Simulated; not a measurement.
# C7H6: harmonic frequencies at the relaxed geometry in Python

A script is to give harmonic frequencies at the relaxed geometry; the system is C7H6.

Program: the Python package of the program. Level of theory: CAM-B3LYP/6-31G*. These are calculated values, not measurements.

## Step 1: The system

Bond lengths: C1–C2 1.299 Å, C2–C3 1.296 Å, C3–C4 1.443 Å, C4–C5 1.344 Å, C5–C6 1.454 Å, C3–C7 1.443 Å, C6–C7 1.344 Å, C1–H8 1.084 Å, C1–H9 1.084 Å, C4–H10 1.077 Å, C5–H11 1.079 Å, C6–H12 1.079 Å, C7–H13 1.077 Å. Angles (14 of 19 angles, heavy atoms first): C1–C2–C3 180.0°, C2–C3–C4 125.6°, C2–C3–C7 125.6°, C4–C3–C7 108.8°, C3–C4–C5 106.2°, C4–C5–C6 109.4°, C5–C6–C7 109.4°, C3–C7–C6 106.2°, C2–C1–H8 120.6°, C2–C1–H9 120.6°, C3–C4–H10 126.2°, C5–C4–H10 127.6°, C4–C5–H11 126.4°, C6–C5–H11 124.2°.

The script holds or builds the structure itself.

## Step 2: Script

run_freq.py

```python
import itertools

import dft as az
from ase.data import atomic_numbers, covalent_radii
import numpy as np

molecule = (
    az.Crystal.molecule()
    .atom('C', (2.7863, -0.3093, 0.0666))
    .atom('C', (1.4959, -0.166, 0.0358))
    .atom('C', (0.208, -0.0231, 0.005))
    .atom('C', (-0.501, 1.0829, -0.5928))
    .atom('C', (-1.8082, 0.8371, -0.4031))
    .atom('C', (-1.9647, -0.4183, 0.3129))
    .atom('C', (-0.7536, -0.9436, 0.5628))
    .atom('H', (3.3027, -0.829, -0.7319))
    .atom('H', (3.3658, 0.0888, 0.8913))
    .atom('H', (-0.0561, 1.9293, -1.0887))
    .atom('H', (-2.6296, 1.4593, -0.723))
    .atom('H', (-2.9166, -0.8437, 0.5904))
    .atom('H', (-0.5289, -1.8643, 1.0747))
)

setup = molecule.calculation()
setup = setup.basis(gaussian='6-31G*').functional('cam_b3lyp')
symbols = [site.symbol for site in molecule.cartesian_sites]
start = np.array([site.position_ang for site in molecule.cartesian_sites], dtype=float)
report = setup.relax(force_tolerance=0.003, max_steps=100).run().report
end = np.array(report['positions_ang'])

radius = [covalent_radii[atomic_numbers[s]] for s in symbols]
span = lambda where, i, j: np.linalg.norm(where[i] - where[j])
bonded = [(i, j) for i, j in itertools.combinations(range(len(symbols)), 2) if min(span(start, i, j), span(end, i, j)) < 1.2 * (radius[i] + radius[j])]
print('pair        before    after (A)')
for i, j in bonded:
    print(f'{symbols[i]}{i}-{symbols[j]}{j}'.ljust(10), f'{span(start, i, j):8.4f} {span(end, i, j):8.4f}')

minimum = az.Crystal.molecule()
for symbol, place in zip(symbols, end):
    minimum = minimum.atom(symbol, place.tolist())
vibrating = (
    minimum.calculation()
    .basis(gaussian='6-31G*')
    .functional('cam_b3lyp')
    .phonons(temperatures=(100, 500, 100))
)
vib = vibrating.run().report['vibrations']
sums = vib['harmonic_sums']
modes = [m['omega_inv_cm'] for m in sums['modes_at_gamma'] if m['rigid_motion'] == 'no']
for number, w in enumerate(modes, start=1):
    print(f'mode {number:2d} {w:9.1f} 1/cm {w / 8065.544 * 1000:8.2f} meV')
print('imaginary modes:', sum(w < 0 for w in modes), ' zero-point energy:', round(sums['zero_point_energy_ev'], 4), 'eV')
print('T (K)   F_vib (eV)   S_vib (meV/K)   C_vib (meV/K)')
for row in zip(sums['temperatures_k'], sums['vibrational_free_energy_ev'], vib['entropy_ev_per_k'], vib['heat_capacity_ev_per_k']):
    print(f'{row[0]:6.1f} {row[1]:11.4f} {1000 * row[2]:13.4f} {1000 * row[3]:15.4f}')
```

## Step 3: The calls as engine input

The engine receives this input (first run):

```yaml
crystal:
  periodic: [false, false, false]
  atoms:
    - { symbol: C, position_ang: [2.7863, -0.3093, 0.0666] }
    - { symbol: C, position_ang: [1.4959, -0.166, 0.0358] }
    - { symbol: C, position_ang: [0.208, -0.0231, 0.005] }
    - { symbol: C, position_ang: [-0.501, 1.0829, -0.5928] }
    - { symbol: C, position_ang: [-1.8082, 0.8371, -0.4031] }
    - { symbol: C, position_ang: [-1.9647, -0.4183, 0.3129] }
    - { symbol: C, position_ang: [-0.7536, -0.9436, 0.5628] }
    - { symbol: H, position_ang: [3.3027, -0.829, -0.7319] }
    - { symbol: H, position_ang: [3.3658, 0.0888, 0.8913] }
    - { symbol: H, position_ang: [-0.0561, 1.9293, -1.0887] }
    - { symbol: H, position_ang: [-2.6296, 1.4593, -0.723] }
    - { symbol: H, position_ang: [-2.9166, -0.8437, 0.5904] }
    - { symbol: H, position_ang: [-0.5289, -1.8643, 1.0747] }
basis:
  gaussian:
    orbitals: "6-31G*"
hamiltonian:
  xc: cam_b3lyp
relax:
  f_tol: 0.003
  max_steps: 100
```

## Step 4: Running it

Run with:

```bash
python run_freq.py
```

Without the output at hand: what should come out? Wanted: moves of the relaxation of run 1; energy gained in run 1; last largest force component of run 1; highest frequency; imaginary modes; zero-point energy.

The runs gave:

| quantity | value |
| --- | --- |
| runs compared | 2 |
| moves of the relaxation of run 1 | 8 |
| energy gained in run 1 | 0.070 eV |
| last largest force component of run 1 | 0.0023 eV/Å |
| highest frequency | 3288 cm⁻¹ |
| imaginary modes | 0 |
| zero-point energy | 2.833 eV |

What this shows: The dearest, run 2 (phonons), took some 5.4 times as long as run 1 (relaxation). The relaxed geometry gives a rotational constant B of 1896.1 MHz for the commonest isotopes; measured is 1886.67 MHz (“Discovery of fulvenallene in TMC-1 with the QUIJOTE line survey”, 2022, arxiv:2207.09369), a miss of +0.5 %. Ground-state constants hold zero-point motion. Run 1: After 8 moves the largest shift is 0.051 Å. All frequencies are real, so the geometry is a minimum. The values are harmonic; measured fundamentals also hold anharmonic shifts, mostly downward for stretches. The frequencies are harmonic and unscaled, in a modest basis. The result belongs to the one conformer reached from this start, and soft torsions count as harmonic oscillators.

**Sources of the measured values.**

Rotational spectroscopy gives the ground-state constants of the gas-phase molecule. A merged fit to laboratory lines and lines observed towards the interstellar cloud TMC-1 yields A = 8180.855 ± 0.020 MHz, B = 1886.67152 ± 0.00019 MHz and C = 1549.11379 ± 0.00017 MHz [2]. These constants are averaged over zero-point motion, which shifts them from those of the equilibrium geometry by far more than the fit uncertainties, though typically by less than 1 %.

The dipole component along the a axis is 0.69 ± 0.10 D, a value from earlier work used in the analysis of the TMC-1 lines [2]. Since the a axis is the twofold symmetry axis, this component is the magnitude of the whole dipole moment.

Infrared spectroscopy in an argon matrix at 4 K shows a very intense allene band at 1954 cm⁻¹, from fulvenallene made by flash pyrolysis [1]. An unscaled harmonic calculation should lie higher, typically by a few per cent, because the observed fundamental includes anharmonicity.

Threshold photoelectron spectroscopy gives an adiabatic ionisation energy of 8.23 ± 0.01 eV. The peak appears among those of other C₇H₆ isomers after pyrolysis of 2-iodobenzyl iodide at 1130 K, and is assigned by its match to the reported ionisation energy of fulvenallene [1].

Sources

[1] "Thermal Decomposition of 2- and 4-Iodobenzyl Iodide Yields Fulvenallene and Ethynylcyclopentadienes: A Joint Threshold Photoelectron and Matrix Isolation Spectroscopic Study" (2023, doi:10.1021/acs.jpca.3c04688)
[2] "Discovery of fulvenallene in TMC-1 with the QUIJOTE line survey" (2022, arXiv:2207.09369)

From “Discovery of fulvenallene in TMC-1 with the QUIJOTE line survey”, 2022, arxiv:2207.09369, for the gas of C7H6: rotational constant 1886.67 ± 0.00019 MHz.

Cost: 3 timed runs behind this (inputs of 13 atoms) needed 76 s to 8.2 min of wall time each, on one thread of Arm Neoverse V2. The hosts were shared, so the times are rough. The program was a development build.
